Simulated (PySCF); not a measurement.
# SiF3 radical: a look at the electrons

Aim: take SiF3 radical and analyse its density (charges, bond critical points, surface potential), measure its response to a uniform field and see where an electron leaves and enters.

Computed with PySCF 2.14.0. Level: levels as typed in each script, gas phase, geometry from GFN2-xTB.

## 1. Where the work starts

SMILES `F[Si](F)F`, 4 atoms, charge 0, spin multiplicity 2.

Bond lengths: F1–Si2 1.591 Å, Si2–F3 1.591 Å, Si2–F4 1.591 Å. Angles: F1–Si2–F3 104.4°, F1–Si2–F4 104.4°, F3–Si2–F4 104.4°.

As a file:

```xyz
4
charge 0, multiplicity 2
F     1.4008    0.3804   -0.2221
Si    0.0001    0.0001    0.4283
F    -1.0300    1.0227   -0.2221
F    -0.3709   -1.4033   -0.2220
```

## 2. Density, bond paths and surface potential (wB97X/def2-svp)

input.py reads:

```python
import numpy as np
from pyscf import gto, scf, dft
from pyscf.scf import atom_ks, atom_hf
from scipy.linalg import block_diag

def solve(mol, dm0=None, hcore=None):
    mf = (dft.UKS if mol.spin else dft.RKS)(mol, xc='wb97x')
    mf.grids.level = 3
    mf = mf.density_fit(auxbasis='def2-universal-jkfit')
    mf.conv_tol, mf.max_cycle = 1e-8, 80
    if hcore is not None:
        mf.get_hcore = lambda *args: hcore
    mf.kernel(dm0)
    if not mf.converged:
        mf = mf.newton().run(mf.mo_coeff, mf.mo_occ, max_cycle=30)
    assert mf.converged, 'SCF not converged'
    return mf

mol = gto.M(atom='''
F      1.40082     0.38043    -0.22215
Si     0.00008     0.00011     0.42833
F     -1.03004     1.02270    -0.22210
F     -0.37091    -1.40331    -0.22204
''', basis='def2-svp', charge=0, spin=1, verbose=4)
mf = solve(mol)
mf.analyze()
# spherically averaged free atoms, for the promolecule
atm = atom_ks.get_atm_nrks(mol, xc='wb97x')
pro = block_diag(*[(atm[a[0]][2] * atm[a[0]][3]) @ atm[a[0]][2].T for a in mol._atom])
np.savez('result.npz', e=mf.e_tot, c=mf.mo_coeff, occ=mf.mo_occ, eps=mf.mo_energy, pro=pro, dip=mf.dip_moment(verbose=0), s2=mf.spin_square()[0])
```

Launch:

```bash
$ OMP_NUM_THREADS=1 python input.py
```

## 4. Response to an electric field (B3LYP/6-31+g*)

input.py reads:

```python
import numpy as np
from pyscf import gto, scf, dft
from pyscf.scf import atom_ks, atom_hf
from scipy.linalg import block_diag

def solve(mol, dm0=None, hcore=None):
    mf = (dft.UKS if mol.spin else dft.RKS)(mol, xc='b3lyp')
    mf.grids.level = 3
    mf = mf.density_fit(auxbasis='def2-universal-jkfit')
    mf.conv_tol, mf.max_cycle = 1e-8, 80
    if hcore is not None:
        mf.get_hcore = lambda *args: hcore
    mf.kernel(dm0)
    if not mf.converged:
        mf = mf.newton().run(mf.mo_coeff, mf.mo_occ, max_cycle=30)
    assert mf.converged, 'SCF not converged'
    return mf

mol = gto.M(atom='''
F      1.40082     0.38043    -0.22215
Si     0.00008     0.00011     0.42833
F     -1.03004     1.02270    -0.22210
F     -0.37091    -1.40331    -0.22204
''', basis='6-31+g*', charge=0, spin=1, verbose=4)
field = np.array([-0.0, -0.004, -0.0])  # atomic units
mol.set_common_orig(mol.atom_charges() @ mol.atom_coords() / mol.atom_charges().sum())
mf = solve(mol)
out = dict(dm0=mf.make_rdm1(), d0=mf.dip_moment(unit='AU'), e0=mf.e_tot)
for name, sign in (('p', 1), ('m', -1)):
    h = mf.get_hcore() + sign * np.einsum('x,xij->ij', field, mol.intor('int1e_r'))
    mi = solve(mol, mf.make_rdm1(), h)
    out.update({'dm' + name: mi.make_rdm1(), 'd' + name: mi.dip_moment(unit='AU'), 'e' + name: mi.e_tot})
# spherically averaged free atoms, for the promolecule
atm = atom_ks.get_atm_nrks(mol, xc='b3lyp')
pro = block_diag(*[(atm[a[0]][2] * atm[a[0]][3]) @ atm[a[0]][2].T for a in mol._atom])
np.savez('result.npz', pro=pro, **out)
```

## 6. Removing and adding an electron (HF/6-311g**)

input.py reads:

```python
import numpy as np
from pyscf import gto, scf, dft
from pyscf.scf import atom_ks, atom_hf
from scipy.linalg import block_diag

def solve(mol, dm0=None, hcore=None):
    mf = scf.UHF(mol) if mol.spin else scf.RHF(mol)
    mf = mf.density_fit(auxbasis='def2-universal-jkfit')
    mf.conv_tol, mf.max_cycle = 1e-8, 80
    if hcore is not None:
        mf.get_hcore = lambda *args: hcore
    mf.kernel(dm0)
    if not mf.converged:
        mf = mf.newton().run(mf.mo_coeff, mf.mo_occ, max_cycle=30)
    assert mf.converged, 'SCF not converged'
    return mf

mol = gto.M(atom='''
F      1.40082     0.38043    -0.22215
Si     0.00008     0.00011     0.42833
F     -1.03004     1.02270    -0.22210
F     -0.37091    -1.40331    -0.22204
''', basis='6-311g**', charge=0, spin=1, verbose=4)
mf = solve(mol)
out = dict(e0=mf.e_tot, dm0=mf.make_rdm1(), c=mf.mo_coeff, occ=mf.mo_occ, eps=mf.mo_energy)
for name, dq, spin in [('cation', 1, 0), ('anion', -1, 0)]:
    ion = mol.copy().set(charge=mol.charge + dq, spin=spin).build()
    mi = solve(ion)
    if spin and dq > 0 and mol.nao < 130:
        c, _, stable, _ = mi.stability(return_status=True)
        if not stable:
            mi = solve(ion, mi.make_rdm1(c, mi.mo_occ))
    print(name, 'vertical energy change / eV', (mi.e_tot - mf.e_tot) * 27.211386)
    out.update({'e_' + name: mi.e_tot, 'dm_' + name: mi.make_rdm1(), 's2_' + name: mi.spin_square()[0], 'eps_' + name: mi.mo_energy, 'occ_' + name: mi.mo_occ})
# spherically averaged free atoms, for the promolecule
atm = scf.atom_hf.get_atm_nrhf(mol)
pro = block_diag(*[(atm[a[0]][2] * atm[a[0]][3]) @ atm[a[0]][2].T for a in mol._atom])
np.savez('result.npz', pro=pro, **out)
```

(Steps that only read results are left out.)

**Question.** What will these runs give? Wanted: dipole moment; HOMO, LUMO; polarisability along the field.

The runs gave:

```
                                      quantity             value
                dipole moment (wB97X/def2-svp)            1.87 D
                   HOMO, LUMO (wB97X/def2-svp)  -10.43, -2.57 eV
polarisability along the field (B3LYP/6-31+g*)        24.9 bohr³
```

In words: At wB97X/def2-svp: The highest Hirshfeld charge is on Si2 (+0.55 e), the lowest on F1, F3 and F4 (−0.18 e). Against the measured dipole moment of F3Si, 1.2 D (NIST CCCBDB Release 22 (SRD 101), experimental dipoles), the calculated 1.87 D is off by +0.67 D. So large a miss can be the level of theory's own, or it may mean another phase, state or a wrong row. The geometry is from GFN2-xTB, and vibration is left out. The geometry was not optimised at these levels.

**Sources of the measured values.**

From NIST CCCBDB Release 22 (SRD 101), experimental dipoles, for the gas of F3Si: dipole moment 1.2 D.

Run times: 3 timed runs behind this (inputs of 4 atoms) took 1.6 to 9.6 s of wall time each, on one thread of AMD EPYC 7R43 (Zen 3). The hosts were shared with other jobs, which can slow a run.
